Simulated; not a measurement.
# GaN: a line through a two-coordinate scan, part 2 of 2

Aim: follow the energy of GaN (F-43m, No. 216; 2 atoms in the cell) along one coordinate, amplitude of mode 5 (537 cm⁻¹), with the other held at amplitude of mode 4 (537 cm⁻¹) = −0.130 Å.

DFT PBEsol, scalar-relativistic, plane waves, PAW. The steps go on from the part before.

## 6. Grid point (−0.130 Å, −0.033 Å)

The input, input.yaml:

```yaml
crystal:
  lattice:
    - [0.0, 2.2489555081, 2.2489555081]
    - [2.2489555081, 0.0, 2.2489555081]
    - [2.2489555081, 2.2489555081, 0.0]
  atoms:
    - { symbol: Ga, position: [-0.0043547459, 0.0072579098, 0.0043547459] }
    - { symbol: "N", position: [0.7716767294, 0.7138721177, 0.7283232706] }
basis:
  ecutwfc: 520.0
kpoints:
  mp_grid: { grid: [10, 10, 10] }
hamiltonian:
  xc: pbesol
  pseudopotentials: { kind: paw }
scf:
  occupations: { method: gaussian, width: 0.05 }
output:
  forces: true
  stress: true
  eigenvalues: true
```

On the command line:

```bash
$ dft run input.yaml --threads 1 --pin off --max-ram 2048MiB --backend cpu --events-out ev --progress --plain --runs-dir out
```

Output:

```text
Warning: RAYON_NUM_THREADS=1 ignored (pool sized by the plan → 1); use --threads N
Engine: dft, aarch64-unknown-linux-gnu
Pseudopotentials: kind: paw
Pseudopotential: Ga, paw, valence charge 13, recommended cutoff 420 eV (normal), Ga.paw
Pseudopotential: N, paw, valence charge 5, recommended cutoff 420 eV (normal), N.paw
Functional definition: PBEsol
  exchange = pbesol_x
  correlation = pbesol_c
Crystal: 2 atoms, lattice volume = 22.750 Å³
Basis set: ecut = 520 eV, 609 PW (Γ), exchange–correlation on 48×48×48 points (8 copies of the dense FFT grid, shifted against one another)
Bands: 13, of which v1, the nominal top of the filled ones, is band 9 counted from 1 (8 counted from 0)
Symmetry: 1 space group operations
Space group: P1 (ITA 1), of the structure as read, at distance tolerance 2.8e-5 Å
k-points: 504 of 1000 (time reversal used)
Non-local potential: Ga, projectors of the file, l = 0: 2, l = 1: 2, l = 2: 3, l = 3: 1
Non-local potential: N, projectors of the file, l = 0: 2, l = 1: 2, l = 2: 1
PAW form: soft (Blöchl's): semilocal exchange-correlation on the pseudo side does not see the compensation charge
PAW frozen core: Ga, regenerated for the run's functional, and the local potential with it (the file was generated under x = pbe(κ = 0.804, μ = 0.2195149727645171), c = pbe(β = 0.06672455060314922))
PAW frozen core: N, regenerated for the run's functional, and the local potential with it (the file was generated under x = pbe(κ = 0.804, μ = 0.2195149727645171), c = pbe(β = 0.06672455060314922))
PAW one-centre angular grid: Ga, 590 points (default); XC on 64 Gauss nodes
PAW one-centre angular grid: N, 110 points (default); XC on 64 Gauss nodes
Initial density: superposition of atomic densities (neutral atoms: chi_scale 0, normalization atom), corrected by the library's trained network
Initial wavefunctions: pseudopotential atomic-orbital guess
Functional: x = pbesol(κ = 0.804, μ = 0.12345679012345678), c = pbesol(β = 0.046)
SCF iter   1: F=—  HF=-4122.692165 eV  |F-HF|=—  |Δ(HF+E_count)|=         —  Δρ=1.19e-2  dr2=3.18e-2  ethr=1.77e-3  ⟨swp⟩=5.1  Hψ=35971  notcnv=0
preconditioner: auto → none  [insulator: Δε(μ)=1.384 eV  Ē_g=18.689 eV  σ=0.050 eV  W_gap=1.00  n_scr=8 (ndim 8)  ℏωp=33.0 eV  f_vac=0.000  D(μ)=0.00/eV (n_scr^D=0)  ε∞_Penn≈4.1]
SCF iter   2: F=—  HF=-4122.684105 eV  |F-HF|=—  |Δ(HF+E_count)|=   8.06e-3  Δρ=3.98e-3  dr2=4.13e-3  ethr=1.77e-4  ⟨swp⟩=2.0  Hψ=12578  notcnv=0
SCF iter   3: F=—  HF=-4122.683102 eV  |F-HF|=—  |Δ(HF+E_count)|=   1.00e-3  Δρ=1.06e-3  dr2=1.10e-4  ethr=2.30e-5  ⟨swp⟩=2.8  Hψ=12536  notcnv=0
SCF iter   4: F=—  HF=-4122.682997 eV  |F-HF|=—  |Δ(HF+E_count)|=   1.04e-4  Δρ=3.32e-4  dr2=8.12e-6  ethr=6.10e-7  ⟨swp⟩=2.0  Hψ=10434  notcnv=0
SCF iter   5: F=—  HF=-4122.682999 eV  |F-HF|=—  |Δ(HF+E_count)|=   1.50e-6  Δρ=3.14e-5  dr2=1.58e-7  ethr=4.51e-8  ⟨swp⟩=2.1  Hψ=11102  notcnv=0
SCF iter   6: F=-4122.682999 eV  HF=-4122.682999 eV  |F-HF|=7.91e-11  |Δ(HF+E_count)|=   4.52e-8  Δρ=4.79e-6  dr2=2.02e-9  ethr=5.56e-10  ⟨swp⟩=4.9  Hψ=29364  notcnv=0
SCF 1 converged in 6 iterations: F = -4122.682999 eV  dr2 = 2.02e-9
SCF converged after 6 iterations
Free energy (F): -4122.682999 eV
Harris-Foulkes:  -4122.682999 eV  (|F-HF|=7.91e-11)
Internal energy: -4122.682999 eV  (E = F + TS)
E sigma→0 (E₀):  -4122.682999 eV
Fermi energy:    10.574878 eV
--- Per-component energies (eV) ---
  E_band       = -7.332136
  E_kinetic    = 246.800626
  E_local      = -1949.116539  (includes V_loc(G=0)·N_el)
  E_nonlocal   = 475.794181
  E_hartree    = 895.091714
  E_xc         = -127.783739
  E_vxc        = -133.962635  (∫ρ·V_xc dr)
  E_paw        = -2075.924123  (= ΣΔE_a)
  E_vpaw       = -437.031654  (= ΣTr[D̂ρ^β])
  E_aug_tail   = -0.000002  (compensation charges beyond the density's cutoff)
  E_ewald      = -1588.436194
  E_core_change = 0.891077  (= ΣΔE_core)
  E_smearing   = -0.000000  (= −TS)
  E_closure    = -0.000000  (closes the sum)
  Σ components = -4122.682999   (vs F -4122.682999, Δ=0.00e0)
--- Forces (eV/Å), atoms counted from 1 ---
  atom   1  Ga    -1.88634164     0.33950247    -0.53812106
  atom   2  N      1.88634113    -0.33950150     0.53812106
  max |Σ_I F_I| component: 9.70e-7 eV/Å
--- Stress (GPa, compression-positive) ---
        0.451998      -2.572367       1.629495
       -2.572368       3.821580      -9.515778
        1.629495      -9.515778       3.574326
  P = ⅓ Tr σ = 2.6160 GPa (26.160 kbar)
--- Band table (eV; the first three rows and the last of 504) ---
  k-point 0: bands = ["-6.4687", "-3.9904", "-3.8942", "-3.8611", "-3.6180", "-3.6051", "9.2078", "9.6651", "9.8348", "11.3150", "19.7374", "19.8317", "20.2248"]
  k-point 1: bands = ["-6.3529", "-3.9798", "-3.8765", "-3.8225", "-3.6189", "-3.6072", "8.2913", "9.3683", "9.7387", "12.1546", "19.3217", "19.8502", "20.4680"]
  k-point 2: bands = ["-6.0581", "-3.9389", "-3.8463", "-3.6752", "-3.6089", "-3.6065", "6.4864", "9.0198", "9.5134", "13.2392", "18.5529", "19.9425", "20.9290"]
  k-point 503: bands = ["-5.6074", "-3.8943", "-3.8680", "-3.5738", "-3.5684", "-2.2849", "2.8124", "8.2667", "8.9644", "14.0198", "18.1557", "19.1911", "20.3318"]
```

Wall time 29 s (1 thread of Arm Neoverse N1, shared host); peak memory 0.51 GiB.

On the map this point reads 159 meV.

## 7. Grid point (−0.130 Å, 0.000 Å)

input.yaml, as its differences from that of step 6:

```diff
@@ -6,4 +6,4 @@
   atoms:
-    - { symbol: Ga, position: [-0.0043547459, 0.0072579098, 0.0043547459] }
-    - { symbol: "N", position: [0.7716767294, 0.7138721177, 0.7283232706] }
+    - { symbol: Ga, position: [-0.0058063279, 0.0058063279, 0.0058063279] }
+    - { symbol: "N", position: [0.7789023059, 0.7210976941, 0.7210976941] }
 basis:
```

On the command line:

```bash
$ dft run input.yaml --threads 1 --pin off --max-ram 2048MiB --backend cpu --events-out ev --progress --plain --runs-dir out
```

Output:

```text
Warning: RAYON_NUM_THREADS=1 ignored (pool sized by the plan → 1); use --threads N
[... 7 set-up lines as earlier in the session ...]
Crystal: 2 atoms, lattice volume = 22.750 Å³
Basis set: ecut = 520 eV, 609 PW (Γ), exchange–correlation on 48×48×48 points (8 copies of the dense FFT grid, shifted against one another)
Bands: 13, of which v1, the nominal top of the filled ones, is band 9 counted from 1 (8 counted from 0)
Symmetry: 4 space group operations
Space group: Imm2 (ITA 44), of the structure as read, at distance tolerance 2.8e-5 Å
k-points: 171 of 1000 (time reversal used)
[... 10 set-up lines as earlier in the session ...]
SCF iter   1: F=—  HF=-4122.702685 eV  |F-HF|=—  |Δ(HF+E_count)|=         —  Δρ=1.19e-2  dr2=3.18e-2  ethr=1.77e-3  ⟨swp⟩=5.0  Hψ=12191  notcnv=0
preconditioner: auto → none  [insulator: Δε(μ)=1.391 eV  Ē_g=18.688 eV  σ=0.050 eV  W_gap=1.00  n_scr=8 (ndim 8)  ℏωp=33.0 eV  f_vac=0.000  D(μ)=0.00/eV (n_scr^D=0)  ε∞_Penn≈4.1]
SCF iter   2: F=—  HF=-4122.694619 eV  |F-HF|=—  |Δ(HF+E_count)|=   8.07e-3  Δρ=3.99e-3  dr2=4.14e-3  ethr=1.77e-4  ⟨swp⟩=2.0  Hψ=4261  notcnv=0
SCF iter   3: F=—  HF=-4122.693613 eV  |F-HF|=—  |Δ(HF+E_count)|=   1.01e-3  Δρ=1.06e-3  dr2=1.10e-4  ethr=2.30e-5  ⟨swp⟩=2.8  Hψ=4229  notcnv=0
SCF iter   4: F=—  HF=-4122.693509 eV  |F-HF|=—  |Δ(HF+E_count)|=   1.05e-4  Δρ=3.33e-4  dr2=8.12e-6  ethr=6.11e-7  ⟨swp⟩=2.0  Hψ=3543  notcnv=0
SCF iter   5: F=—  HF=-4122.693509 eV  |F-HF|=—  |Δ(HF+E_count)|=   4.33e-7  Δρ=3.15e-5  dr2=1.59e-7  ethr=4.51e-8  ⟨swp⟩=2.1  Hψ=3763  notcnv=0
SCF iter   6: F=-4122.693509 eV  HF=-4122.693509 eV  |F-HF|=1.38e-10  |Δ(HF+E_count)|=   4.61e-8  Δρ=4.70e-6  dr2=1.94e-9  ethr=5.56e-10  ⟨swp⟩=4.9  Hψ=9954  notcnv=0
SCF 1 converged in 6 iterations: F = -4122.693509 eV  dr2 = 1.94e-9
SCF converged after 6 iterations
Free energy (F): -4122.693509 eV
Harris-Foulkes:  -4122.693509 eV  (|F-HF|=1.38e-10)
Internal energy: -4122.693509 eV  (E = F + TS)
E sigma→0 (E₀):  -4122.693509 eV
Fermi energy:    10.571035 eV
--- Per-component energies (eV) ---
  E_band       = -7.299013
  E_kinetic    = 246.782140
  E_local      = -1948.886962  (includes V_loc(G=0)·N_el)
  E_nonlocal   = 475.797100
  E_hartree    = 895.010856
  E_xc         = -127.776286
  E_vxc        = -133.954034  (∫ρ·V_xc dr)
  E_paw        = -2075.938524  (= ΣΔE_a)
  E_vpaw       = -437.059415  (= ΣTr[D̂ρ^β])
  E_aug_tail   = -0.000001  (compensation charges beyond the density's cutoff)
  E_ewald      = -1588.572909
  E_core_change = 0.891077  (= ΣΔE_core)
  E_smearing   = -0.000000  (= −TS)
  E_closure    = 0.000000  (closes the sum)
  Σ components = -4122.693509   (vs F -4122.693509, Δ=0.00e0)
--- Forces (eV/Å), atoms counted from 1 ---
  atom   1  Ga    -1.87237209     0.00000000     0.00000000
  atom   2  N      1.87237165    -0.00000000     0.00000000
  max |Σ_I F_I| component: 4.43e-7 eV/Å
--- Stress (GPa, compression-positive) ---
        0.225496       0.000000      -0.000000
        0.000000       3.556852      -9.448107
       -0.000000      -9.448107       3.556852
  P = ⅓ Tr σ = 2.4464 GPa (24.464 kbar)
--- Band table (eV; the first three rows and the last of 171) ---
  k-point 0: bands = ["-6.4629", "-3.9900", "-3.8808", "-3.8698", "-3.6153", "-3.6018", "9.2158", "9.6692", "9.8275", "11.3146", "19.7332", "19.8389", "20.2063"]
  k-point 1: bands = ["-6.3455", "-3.9764", "-3.8679", "-3.8294", "-3.6162", "-3.6041", "8.2545", "9.4211", "9.7297", "12.1421", "19.3993", "19.8558", "20.3834"]
  k-point 2: bands = ["-6.0466", "-3.9282", "-3.8394", "-3.6855", "-3.6074", "-3.6042", "6.4423", "9.0723", "9.4904", "13.2304", "18.6286", "19.9932", "20.8426"]
  k-point 170: bands = ["-5.3370", "-3.7983", "-3.7490", "-3.6412", "-3.5894", "-1.6819", "3.8385", "5.3080", "6.8378", "15.6623", "17.4995", "19.6448", "21.2013"]
```

It took 10 s on 1 thread of Arm Neoverse N1, shared host; peak memory 0.36 GiB.

On the map this point reads 148 meV.

## 8. The line in numbers

This closing draws on all 2 parts.

```
amplitude of mode 5 (537 cm⁻¹), largest displacement (Å)  step  energy (meV)  slope (meV per Å)  pressure (GPa)  band gap on the k-mesh (eV)  largest force on an atom (eV/Å)
                                                  −0.130     3           314              −2516            5.12                        1.431                             3.27
                                                  −0.098     4           242              −1911            3.96                        1.446                             2.75
                                                  −0.065     5           190              −1286            3.12                        1.464                             2.31
                                                  −0.033     6           159               −646            2.62                        1.480                             1.99
                                                   0.000     7           148                  0            2.45                        1.487                             1.87
                                                   0.033     –           159                646            2.62                        1.480                             1.99
                                                   0.065     –           190               1286            3.12                        1.464                             2.31
                                                   0.098     –           242               1911            3.96                        1.446                             2.75
                                                   0.130     –           314               2516            5.12                        1.431                             3.27
```

Energies count from the relaxed high-symmetry cell. Rows without a step come from runs not printed here or follow by symmetry. Slopes come from the forces (and the stress, where the cell changes), not from differences of energies.

In words: The lowest point of the line is at 0.000 Å, 148 meV from the zero. Energies and slopes round the minimum, fitted together, put the minimum at 0.0000 Å, with a curvature of about 20000 meV per Å². The highest point computed, at −0.130 Å, lies 166 meV above the lowest. This is one cut through a surface in two coordinates; the map's lowest point lies off it. With the other coordinates free, the energies away from the reference would be the same or lower.

The gaps are Kohn-Sham values of a semilocal functional, not quasiparticle or optical gaps. Such gaps usually fall short of the measured ones.
